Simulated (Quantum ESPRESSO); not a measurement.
CoMo: equation of state with PBEsol

The system is CoMo.

```
CELL_PARAMETERS angstrom
2.69493 0.00000 0.00000
-1.34746 2.33388 0.00000
0.00000 0.00000 4.18362
ATOMIC_POSITIONS crystal
Mo 0.33333 0.66667 0.00000
Co 0.66667 0.33333 0.50000
```

The cell comes from a database or a generator and needn't be the stable form of this composition.

- Program: Quantum ESPRESSO 7.5
- Task: equation of state
- Functional: PBEsol
- Potentials or basis: GBRV 1.5 PBEsol
- Cutoff: 762 eV
- Density cutoff: 6095 eV
- k mesh: 11 × 11 × 7
- Occupations: fermi-dirac, width 0.05 eV
- Spin: collinear spin, ferromagnetic start
- Starting moments: [1.0, 2.0] μB
- Mixing beta: 0.3
- Most SCF iterations: 120
- SCF threshold: 4e-10 Ry

- Equilibrium volume: 12.78 Å³/atom
- Bulk modulus at fixed shape and positions: 258 GPa
- Pressure derivative of the bulk modulus: 4.2

Energy against volume, from the lowest point:
```csv
volume (Å³/atom),energy (meV/atom)
12.367,10.40
12.630,0.60
12.894,0.00
13.157,7.75
13.420,23.03
13.683,45.05
13.946,73.09
```

All runs of the series together: 8.6 min on 2 threads of AMD EPYC 7R43 64-Core Processor (Zen 3) (shared host).

Caveat: the cell was scaled at fixed shape and fractional positions, which overstates the stiffness of a crystal with free parameters, most of all of layers and chains.
